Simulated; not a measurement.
# O on a Ti(111) slab cut from the Fm-3m phase: an adsorbate moved over the surface

A grid of calculations on O on a Ti(111) slab cut from the Fm-3m phase (3 atoms of substrate and one adsorbate in a 1 × 1 cell), to see where the energy is lowest and how it rises around there.

Program: an electronic-structure code. Level of theory: DFT PBE, scalar-relativistic, plane waves, PAW. These are calculated values, not measurements.

5 further runs of the same task are left out: 1 for a known fault of the program, 4 set aside as unsound or not needed.

### 1 The structure to begin with

The structure is cubic, space group Fm-3m (No. 225). Conventional cell: a = 4.112 Å, b = 4.112 Å, c = 4.112 Å, α = 90.00°, β = 90.00°, γ = 90.00°. Around Ti (site symmetry m-3m) lie 12 Ti at 2.91 Å.

Coordinates:

```xyz
1
Lattice="0.0000 2.0559 2.0559 2.0559 0.0000 2.0559 2.0559 2.0559 0.0000" Properties=species:S:1:pos:R:3 pbc="T T T"
Ti    0.0000    0.0000    0.0000
```

It is the result of an earlier relaxation at this level (volume 17.38 Å³/atom; gap on the mesh: none (metal)).

### 2 The clean substrate in the cell of the map

A dipole layer in the vacuum cancels the field that periodic copies would set up if the slab's two faces differ.

input.yaml

```yaml
crystal:
  lattice:
    - [2.9075446938, 0.0, 0.0]
    - [-1.4537723469, 2.5180075675, 0.0]
    - [0.0, 0.0, 19.9935259089]
  atoms:
    - { symbol: Ti, position: [0.6666666667, 0.3333333333, 0.2000647619] }
    - { symbol: Ti, position: [0.3333333333, 0.6666666667, 0.3124429307] }
    - { symbol: Ti, position: [0.0, 0.0, 0.4248138096] }
basis:
  ecutwfc: 420
kpoints:
  mp_grid: { grid: [9, 9, 1] }
hamiltonian:
  xc: pbe
  pseudopotentials: { kind: paw, paw: { folder: soft_1 } }
scf:
  occupations: { method: gaussian, width: 0.1 }
output:
  forces: true
  eigenvalues: true
efield:
  axis: 3
  dipole_correction: true
  ramp_width: 0.04
```

The run is started by

```console
dft run input.yaml --threads 1 --pin off --max-ram 3072MiB --backend cpu --events-out ev --progress --plain --runs-dir out
```

The log of the run, shortened:

```text
[...]
SCF converged after 10 iterations
Free energy (F): -7497.140833 eV
[...]
E sigma→0 (E₀):  -7497.128157 eV
Entropy (-TS):   -0.025351 eV (-8.450 meV/atom)
Fermi energy:    1.905160 eV
Dipole field:    D = -0.000094 V/Å  (p = -0.000076 e·Å, saw-weighted, corrected)
Work function:   Φ+ = 4.6196 eV   Φ− = 4.6177 eV
Levels:          The Fermi level and band energies are counted from a zero that moves with the ramp; work functions are not
[...]
--- Forces (eV/Å), atoms counted from 1 ---
  atom   1  Ti     0.00000000    -0.00000000     0.00019398
  atom   2  Ti    -0.00000000    -0.00000000    -0.00056684
  atom   3  Ti     0.00000000     0.00000000     0.00046392
[...]
--- Band table (eV; the first three rows and the last of 12) ---
  k-point 0: bands = ["-54.8921", "-54.8799", "-54.5384", "-31.3647", "-31.1788", "-30.8680", "-30.8680", "-30.8616", "-30.8616", "-30.6675", "-30.5250", "-30.5250", "-3.6666", "-2.3067", "-1.0386", "1.8271", "1.8500", "2.6003", "2.6003", "2.7368", "2.8177", "2.8347"]
[...]
```

It took 3.8 s on 1 thread of Arm Neoverse V2, shared host; peak memory 0.31 GiB.

This gives work function 4.62 eV.

### 3 Plan of the scan

Atoms count from 1 in the order of the input.

O is moved over the surface cell; relaxed at each place: the height of the adsorbate's atoms; substrate rigid; the origin of the map has the adsorbate above Ti3.

The axes are (1) position of O4 along the first surface vector, from above Ti3: 6 values from 0.000 to 0.833, periodic; (2) position of O4 along the second surface vector, from above Ti3: 6 values from 0.000 to 0.833, periodic.

Relaxed at each point: the height of the adsorbate's atoms; substrate rigid. Points are written as (first, second).

The two vectors of the plane (Å): (2.908, 0.000, 0.000); (-1.454, 2.518, 0.000).

Of the runs on the grid, 8 are shown in the steps below; the others differ only in the two coordinates.

### 4 Point (0/6, 0/6) of the map's two axes

Edit input.yaml of step 2 so:

```diff
@@ -9,2 +9,3 @@
     - { symbol: Ti, position: [0.0, 0.0, 0.4248138096] }
+    - { symbol: O, position: [0.0, 0.0, 0.5378504001] }
 basis:
@@ -21,2 +22,7 @@
   eigenvalues: true
+relax:
+  adjacent_minimum: "off"
+  f_tol: 0.025
+  max_steps: 16
+  constraints: [{ sites: [0, 1, 2] }, { sites: [3], fix: xy }]
 efield:
```

The run is started by

```console
dft run input.yaml --threads 1 --pin off --max-ram 3072MiB --backend cpu --events-out ev --progress --plain --runs-dir out
```

The log of the run, shortened:

```text
Warning: RAYON_NUM_THREADS=1 ignored (pool sized by the plan → 1); use --threads N
[...]
Pseudopotentials: kind: paw
Pseudopotential: Ti, paw, valence charge 12, recommended cutoff 420 eV (normal), <dir>
Pseudopotential: O, paw, valence charge 6, recommended cutoff 420 eV (normal), <dir>
Functional definition: PBE
[...]
Crystal: 4 atoms, lattice volume = 146.377 Å³
Basis set: ecut = 420 eV, 2839 PW (Γ), exchange–correlation on 40×40×270 points (8 copies of the dense FFT grid, shifted against one another)
Bands: 26, of which v1, the nominal top of the filled ones, is band 21 counted from 1 (20 counted from 0)
Symmetry: 6 space group operations
Space group: P3m1 (ITA 156), of the structure as read, at distance tolerance 5.3e-5 Å
k-points: 12 of 81 (time reversal used)
[...]
SCF iter   1: F=—  HF=-8065.291437 eV  |F-HF|=—  |Δ(HF+E_count)|=         —  Δρ=9.85e-2  dr2=7.03e1  ethr=3.10e-3  p=-0.000 e·Å  D=-2.86e-6 V/Å  ΔV_dip=0.00 eV  dr2_dipole=3.87e1  V_vac-E_F(+/−)=8.56/8.56 eV  ⟨swp⟩=7.8  Hψ=1524  notcnv=0
[...]
WARN: efield: at this solve's end the planar-averaged density reaches 1.02e-5 e/Å³ inside the ramp window [0.7989, 0.9390] (bound 1e-5 e/Å³), and -1.64e-6 e/Å³ on another of its planes; the window's nearer edge stands 5.22 Å from this solve's nearest atom along the axis. Its work [...]
Free energy (F): -8064.539779 eV
[...]
E sigma→0 (E₀):  -8064.527775 eV
Entropy (-TS):   -0.024008 eV (-6.002 meV/atom)
Fermi energy:    0.836407 eV
Dipole field:    D = -0.207112 V/Å  (p = -0.167539 e·Å, saw-weighted, corrected)
Work function:   Φ+ = 8.7196 eV   Φ− = 4.5786 eV
Levels:          The Fermi level and band energies are counted from a zero that moves with the ramp; work functions are not
[...]
--- Forces (eV/Å), atoms counted from 1 ---
  atom   1  Ti     0.00000000    -0.00000000     0.12550457
  atom   2  Ti    -0.00000000     0.00000000    -0.91095890
  atom   3  Ti     0.00000000     0.00000000     0.78004962
  atom   4  O      0.00000000     0.00000000     0.00554287
[...]
--- Band table (eV; the first three rows and the last of 12) ---
[... band rows left out ...]
[...]
--- Relaxed structure (7 steps of the walk, 7 accepted, 0 SCFs on fresh bases) ---
  F+E_penalty+E_count = -8064.53977857 eV   max|allowed force component| = 5.543e-3 eV/Å
  atoms:
    - { symbol: Ti, position: [0.6666666666666666, 0.33333333333333326, 0.2000647619] }
    - { symbol: Ti, position: [0.3333333333333333, 0.6666666666666667, 0.31244293069999995] }
    - { symbol: Ti, position: [0.0, 0.0, 0.4248138096] }
    - { symbol: O, position: [0.0, 0.0, 0.504968999941416] }
```

It took 35 s on 1 thread of Arm Neoverse V2, shared host; peak memory 0.35 GiB.

Step by step:

| step | E - E(step 1) (eV/cell) | largest force component (eV/Å) |
| --- | --- | --- |
| 1 | 0.0000 | 4.2982 |
| 2 | -0.9074 | 4.9522 |
| 3 | -1.8937 | 5.0382 |
| 4 | -2.7536 | 2.8088 |
| 5 | -2.8572 | 0.6780 |
| 6 | -2.8622 | 0.0035 |
| 7 | -2.8623 | 0.0055 |

Step 1 is the start.

Atoms 1, 2, 3, counted from 1, stay fixed.

From the log: work function 8.72 eV (top face), 4.58 eV (bottom face); dipole along +c -0.168 e·Å per cell.

### 5 Changed: mp_grid.grid [6, 6, 1], preconditioner ldos, ecutwfc left out

input.yaml

```yaml
crystal:
  lattice:
    - [2.9075446938, 0.0, 0.0]
    - [-1.4537723469, 2.5180075675, 0.0]
    - [0.0, 0.0, 19.9935259089]
  atoms:
    - { symbol: Ti, position: [0.6666666667, 0.3333333333, 0.2000647619] }
    - { symbol: Ti, position: [0.3333333333, 0.6666666667, 0.3124429307] }
    - { symbol: Ti, position: [0.0, 0.0, 0.4248138096] }
    - { symbol: O, position: [0.0, 0.0, 0.5049689999] }
kpoints:
  mp_grid: { grid: [6, 6, 1] }
hamiltonian:
  xc: pbe
  pseudopotentials: { kind: paw, paw: { folder: soft_1 } }
scf:
  occupations: { method: gaussian, width: 0.1 }
  mixing: { preconditioner: ldos }
output:
  forces: true
  eigenvalues: true
efield:
  axis: 3
  dipole_correction: true
  ramp_width: 0.04
```

The run is started by

```console
dft run input.yaml --threads 1 --pin off --max-ram 3072MiB --backend cpu --events-out ev --progress --plain --runs-dir out
```

The log of the run, shortened:

```text
Warning: RAYON_NUM_THREADS=1 ignored (pool sized by the plan → 1); use --threads N
[...]
[... 4 set-up lines as earlier in the session ...]
[...]
Crystal: 4 atoms, lattice volume = 146.377 Å³
Basis set: ecut = 420 eV, 2839 PW (Γ), exchange–correlation on 40×40×270 points (8 copies of the dense FFT grid, shifted against one another)
Bands: 26, of which v1, the nominal top of the filled ones, is band 21 counted from 1 (20 counted from 0)
[... 2 set-up lines as earlier in the session ...]
k-points: 7 of 36 (time reversal used)
[...]
SCF iter  13: F=-8064.544476 eV  HF=-8064.544475 eV  |F-HF|=1.10e-7  |Δ(HF+E_count)|=   4.75e-7  Δρ=6.61e-6  dr2=5.67e-8  ethr=2.38e-10  p=-0.169 e·Å  D=-2.09e-1 V/Å  ΔV_dip=4.18 eV  dr2_dipole=2.98e-11  V_vac-E_F(+/−)=8.72/4.55 eV  ⟨swp⟩=8.9  Hψ=990  notcnv=0
[...]
SCF converged after 13 iterations
Free energy (F): -8064.544476 eV
[...]
E sigma→0 (E₀):  -8064.535182 eV
Entropy (-TS):   -0.018588 eV (-4.647 meV/atom)
Fermi energy:    0.918051 eV
Dipole field:    D = -0.208894 V/Å  (p = -0.168981 e·Å, saw-weighted, corrected)
Work function:   Φ+ = 8.7242 eV   Φ− = 4.5477 eV
Levels:          The Fermi level and band energies are counted from a zero that moves with the ramp; work functions are not
[...]
--- Forces (eV/Å), atoms counted from 1 ---
  atom   1  Ti     0.00000000    -0.00000000     0.13287947
  atom   2  Ti    -0.00000000     0.00000000    -0.90609991
  atom   3  Ti     0.00000000     0.00000000     0.75688642
  atom   4  O      0.00000000    -0.00000000     0.01632683
[...]
--- Band table (eV; the first three rows and the last of 7) ---
[... band rows left out ...]
[...]
```

It took 3.5 s on 1 thread of Arm Neoverse V2, shared host; peak memory 0.3 GiB.

```csv
run,ending,energy change,gap (eV),force (eV/Å),cycles,time
step 4,converged,0,0.00,0.91,-,35 s
variant,converged,-1.2 meV/atom,0.00,0.91,13,3.5 s
```

Changing the k-point mesh and mixing moves the energy by -1.2 meV/atom. Sampling errors of the energy have no fixed sign. Mixing and thresholds change the path, not the converged energy, so the shift is the mesh's.

### 6 Grid point (2/6, 4/6) of the map's two axes

Edit input.yaml of step 4 so:

```diff
@@ -9,3 +9,3 @@
     - { symbol: Ti, position: [0.0, 0.0, 0.4248138096] }
-    - { symbol: O, position: [0.0, 0.0, 0.5378504001] }
+    - { symbol: O, position: [0.3333333333, 0.6666666667, 0.4758303239] }
 basis:
```

The run is started by

```console
dft run input.yaml --threads 1 --pin off --max-ram 3072MiB --backend cpu --events-out ev --progress --plain --runs-dir out
```

The log of the run, shortened:

```text
[...]
relax step   4: F+E_penalty+E_count = -8067.01841500 eV  Δ(F+E_penalty+E_count) = -1.498e-4 eV  max|allowed force component| = 1.530e-3 eV/Å  Δτ_max = 0.0046 Å  (6 SCF iters, accepted)
SCF converged after 6 iterations
Free energy (F): -8067.018415 eV
[...]
E sigma→0 (E₀):  -8067.000311 eV
Entropy (-TS):   -0.036207 eV (-9.052 meV/atom)
Fermi energy:    2.313475 eV
Dipole field:    D = -0.031882 V/Å  (p = -0.025791 e·Å, saw-weighted, corrected)
Work function:   Φ+ = 5.0992 eV   Φ− = 4.4617 eV
Levels:          The Fermi level and band energies are counted from a zero that moves with the ramp; work functions are not
[...]
--- Forces (eV/Å), atoms counted from 1 ---
  atom   1  Ti    -0.00000000    -0.00000000     0.17043121
  atom   2  Ti    -0.00000000     0.00000000    -1.82197456
  atom   3  Ti    -0.00000000     0.00000000     1.65313669
  atom   4  O      0.00000000    -0.00000000    -0.00153036
[...]
--- Band table (eV; the first three rows and the last of 12) ---
  k-point 0: bands = ["-54.9478", "-54.5350", "-54.1545", "-31.2788", "-31.0217", "-31.0217", "-30.8947", "-30.5194", "-30.5194", "-30.3343", "-30.1330", "-30.1330", "-17.4244", "-4.1207", "-3.1728", "-3.1728", "-2.9222", "-1.1899", "1.6666", "2.3895", "3.0464", "3.0464", "3.0536", [...]
--- Relaxed structure (4 steps of the walk, 4 accepted, 0 SCFs on fresh bases) ---
  F+E_penalty+E_count = -8067.01841500 eV   max|allowed force component| = 1.530e-3 eV/Å
  atoms:
    - { symbol: Ti, position: [0.6666666666666666, 0.33333333333333326, 0.2000647619] }
    - { symbol: Ti, position: [0.33333333333333326, 0.6666666666666665, 0.31244293069999995] }
    - { symbol: Ti, position: [-1.850371707600888e-17, -3.238150488543892e-17, 0.4248138096] }
    - { symbol: O, position: [0.33333333333333326, 0.6666666666666665, 0.4696291634817421] }
```

It took 18 s on 1 thread of Arm Neoverse V2, shared host; peak memory 0.34 GiB.

The relaxation lowered the energy by 0.105 eV over 4 steps; the largest move was 0.12 Å.

Read from this run: work function 5.10 eV (top face), 4.46 eV (bottom face); dipole along +c -0.026 e·Å per cell.

### 7 The run at (4/6, 2/6) of the map's two axes

Edit input.yaml of step 6 so:

```diff
@@ -9,3 +9,3 @@
     - { symbol: Ti, position: [0.0, 0.0, 0.4248138096] }
-    - { symbol: O, position: [0.3333333333, 0.6666666667, 0.4758303239] }
+    - { symbol: O, position: [0.6666666667, 0.3333333333, 0.4758303239] }
 basis:
```

The run is started by

```console
dft run input.yaml --threads 1 --pin off --max-ram 3072MiB --backend cpu --events-out ev --progress --plain --runs-dir out
```

The log of the run, shortened:

```text
[...]
relax step   4: F+E_penalty+E_count = -8067.21925229 eV  Δ(F+E_penalty+E_count) = -9.686e-6 eV  max|allowed force component| = 9.886e-3 eV/Å  Δτ_max = 0.0000 Å  (4 SCF iters, accepted)
SCF converged after 4 iterations
Free energy (F): -8067.219252 eV
[...]
E sigma→0 (E₀):  -8067.207670 eV
Entropy (-TS):   -0.023165 eV (-5.791 meV/atom)
Fermi energy:    2.114206 eV
Dipole field:    D = -0.055330 V/Å  (p = -0.044759 e·Å, saw-weighted, corrected)
Work function:   Φ+ = 5.5443 eV   Φ− = 4.4379 eV
Levels:          The Fermi level and band energies are counted from a zero that moves with the ramp; work functions are not
[...]
--- Forces (eV/Å), atoms counted from 1 ---
  atom   1  Ti     0.00000000    -0.00000000     0.06079791
  atom   2  Ti    -0.00000000     0.00000000    -1.54950551
  atom   3  Ti     0.00000000    -0.00000000     1.47874898
  atom   4  O     -0.00000000     0.00000000     0.00988576
[...]
--- Band table (eV; the first three rows and the last of 12) ---
  k-point 0: bands = ["-54.9623", "-54.7225", "-54.1850", "-31.3354", "-31.0622", "-30.9925", "-30.9925", "-30.7067", "-30.7067", "-30.3457", "-30.1898", "-30.1898", "-17.1842", "-3.9037", "-3.0338", "-2.9466", "-2.9466", "-1.3089", "1.5529", "2.1925", "2.8801", "2.8801", "2.8944", [...]
--- Relaxed structure (4 steps of the walk, 4 accepted, 0 SCFs on fresh bases) ---
  F+E_penalty+E_count = -8067.21925229 eV   max|allowed force component| = 9.886e-3 eV/Å
  atoms:
    - { symbol: Ti, position: [0.6666666666666665, 0.33333333333333326, 0.2000647619] }
    - { symbol: Ti, position: [0.3333333333333333, 0.6666666666666667, 0.31244293069999995] }
    - { symbol: Ti, position: [-3.238150488543892e-17, -1.850371707600888e-17, 0.4248138096] }
    - { symbol: O, position: [0.6666666666666665, 0.33333333333333326, 0.4701619141806486] }
```

Run time: 17 s. Hardware: 1 thread of Arm Neoverse V2, shared host; peak memory 0.34 GiB.

The relaxation lowered the energy by 0.096 eV over 4 steps; the largest move was 0.11 Å.

This gives work function 5.54 eV (top face), 4.44 eV (bottom face); dipole along +c -0.045 e·Å per cell.

### 8 Changing settings: ecutrho_ratio 8, preconditioner ldos

Edit input.yaml of step 7 so:

```diff
@@ -9,5 +9,6 @@
     - { symbol: Ti, position: [0.0, 0.0, 0.4248138096] }
-    - { symbol: O, position: [0.6666666667, 0.3333333333, 0.4758303239] }
+    - { symbol: O, position: [0.6666666667, 0.3333333333, 0.4701619142] }
 basis:
   ecutwfc: 420
+  ecutrho_ratio: 8
 kpoints:
@@ -19,2 +20,3 @@
   occupations: { method: gaussian, width: 0.1 }
+  mixing: { preconditioner: ldos }
 output:
@@ -22,7 +24,2 @@
   eigenvalues: true
-relax:
-  adjacent_minimum: "off"
-  f_tol: 0.025
-  max_steps: 16
-  constraints: [{ sites: [0, 1, 2] }, { sites: [3], fix: xy }]
 efield:
```

The run is started by

```console
dft run input.yaml --threads 1 --pin off --max-ram 3072MiB --backend cpu --events-out ev --progress --plain --runs-dir out
```

The log of the run, shortened:

```text
Warning: RAYON_NUM_THREADS=1 ignored (pool sized by the plan → 1); use --threads N
[...]
[... 4 set-up lines as earlier in the session ...]
[...]
Crystal: 4 atoms, lattice volume = 146.377 Å³
Basis set: ecut = 420 eV, 2839 PW (Γ), exchange–correlation on 60×60×384 points (8 copies of the dense FFT grid, shifted against one another)
Bands: 26, of which v1, the nominal top of the filled ones, is band 21 counted from 1 (20 counted from 0)
[... 2 set-up lines as earlier in the session ...]
k-points: 12 of 81 (time reversal used)
[...]
SCF iter  12: F=-8067.219264 eV  HF=-8067.219264 eV  |F-HF|=1.07e-7  |Δ(HF+E_count)|=   2.03e-9  Δρ=5.71e-6  dr2=8.69e-8  ethr=2.38e-10  p=-0.045 e·Å  D=-5.56e-2 V/Å  ΔV_dip=1.11 eV  dr2_dipole=2.25e-8  V_vac-E_F(+/−)=5.55/4.44 eV  ⟨swp⟩=11.2  Hψ=2109  notcnv=0
[...]
SCF converged after 12 iterations
Free energy (F): -8067.219264 eV
[...]
E sigma→0 (E₀):  -8067.207681 eV
Entropy (-TS):   -0.023165 eV (-5.791 meV/atom)
Fermi energy:    2.117139 eV
Dipole field:    D = -0.055353 V/Å  (p = -0.044776 e·Å, saw-weighted, corrected)
Work function:   Φ+ = 5.5445 eV   Φ− = 4.4378 eV
Levels:          The Fermi level and band energies are counted from a zero that moves with the ramp; work functions are not
[...]
--- Forces (eV/Å), atoms counted from 1 ---
  atom   1  Ti     0.00000000    -0.00000000     0.06084412
  atom   2  Ti    -0.00000000     0.00000000    -1.54956593
  atom   3  Ti     0.00000000    -0.00000000     1.47886470
  atom   4  O     -0.00000000     0.00000000     0.00981579
[...]
--- Band table (eV; the first three rows and the last of 12) ---
[... band rows left out ...]
[...]
```

It took 6 s on 1 thread of Arm Neoverse V2, shared host; peak memory 0.43 GiB.

```csv
run,ending,energy change,gap (eV),force (eV/Å),cycles,time
step 7,converged,0,0.00,1.55,-,17 s
variant,converged,0.0 meV/atom,0.00,1.55,12,6 s
```

Changing the numerical grids and mixing hardly moves the energy: 0.0 meV/atom.

### 9 The run at (0/6, 1/6) of the map's two axes

Edit input.yaml of step 7 so:

```diff
@@ -9,3 +9,3 @@
     - { symbol: Ti, position: [0.0, 0.0, 0.4248138096] }
-    - { symbol: O, position: [0.6666666667, 0.3333333333, 0.4758303239] }
+    - { symbol: O, position: [0.0, 0.1666666667, 0.5108416572] }
 basis:
```

The run is started by

```console
dft run input.yaml --threads 1 --pin off --max-ram 3072MiB --backend cpu --events-out ev --progress --plain --runs-dir out
```

The log of the run, shortened:

```text
[...]
relax step   6: F+E_penalty+E_count = -8064.81951726 eV  Δ(F+E_penalty+E_count) = -2.200e-5 eV  max|allowed force component| = 2.209e-4 eV/Å  Δτ_max = 0.0010 Å  (5 SCF iters, accepted)
SCF converged after 5 iterations
Free energy (F): -8064.819517 eV
[...]
E sigma→0 (E₀):  -8064.805747 eV
Entropy (-TS):   -0.027541 eV (-6.885 meV/atom)
Fermi energy:    1.032456 eV
Dipole field:    D = -0.191386 V/Å  (p = -0.154818 e·Å, saw-weighted, corrected)
Work function:   Φ+ = 8.3997 eV   Φ− = 4.5732 eV
Levels:          The Fermi level and band energies are counted from a zero that moves with the ramp; work functions are not
[...]
--- Forces (eV/Å), atoms counted from 1 ---
  atom   1  Ti     0.02012299    -0.01896023     0.10800978
  atom   2  Ti    -0.04199640     0.14485886    -1.05385753
  atom   3  Ti     0.59592777    -1.06656011     0.94600797
  atom   4  O     -0.57402863     0.94062114    -0.00022087
[...]
--- Band table (eV; the first three rows and the last of 41) ---
  k-point 0: bands = ["-55.8341", "-55.5062", "-55.0200", "-32.2663", "-31.8911", "-31.8084", "-31.7955", "-31.5188", "-31.5066", "-31.4912", "-31.0725", "-31.0480", "-15.5987", "-4.4967", "-2.8945", "-2.0753", "-1.4556", "-0.3998", "-0.1685", "1.0077", "1.7475", "1.7555", "1.7629", [...]
--- Relaxed structure (6 steps of the walk, 6 accepted, 0 SCFs on fresh bases) ---
  F+E_penalty+E_count = -8064.81951726 eV   max|allowed force component| = 2.209e-4 eV/Å
  atoms:
    - { symbol: Ti, position: [0.6666666667000001, 0.3333333333, 0.20006476190000003] }
    - { symbol: Ti, position: [0.3333333333, 0.6666666667, 0.3124429307] }
    - { symbol: Ti, position: [0.0, 0.0, 0.42481380960000004] }
    - { symbol: O, position: [-1.3877787807814457e-17, 0.1666666667, 0.5019128414846298] }
```

Run time: 89 s. Hardware: 1 thread of Arm Neoverse V2, shared host; peak memory 0.41 GiB.

Over 6 steps the energy fell by 0.487 eV, and no atom moved more than 0.18 Å.

From the log: work function 8.40 eV (top face), 4.57 eV (bottom face); dipole along +c -0.155 e·Å per cell.

(Continued in part 2 of 2.)
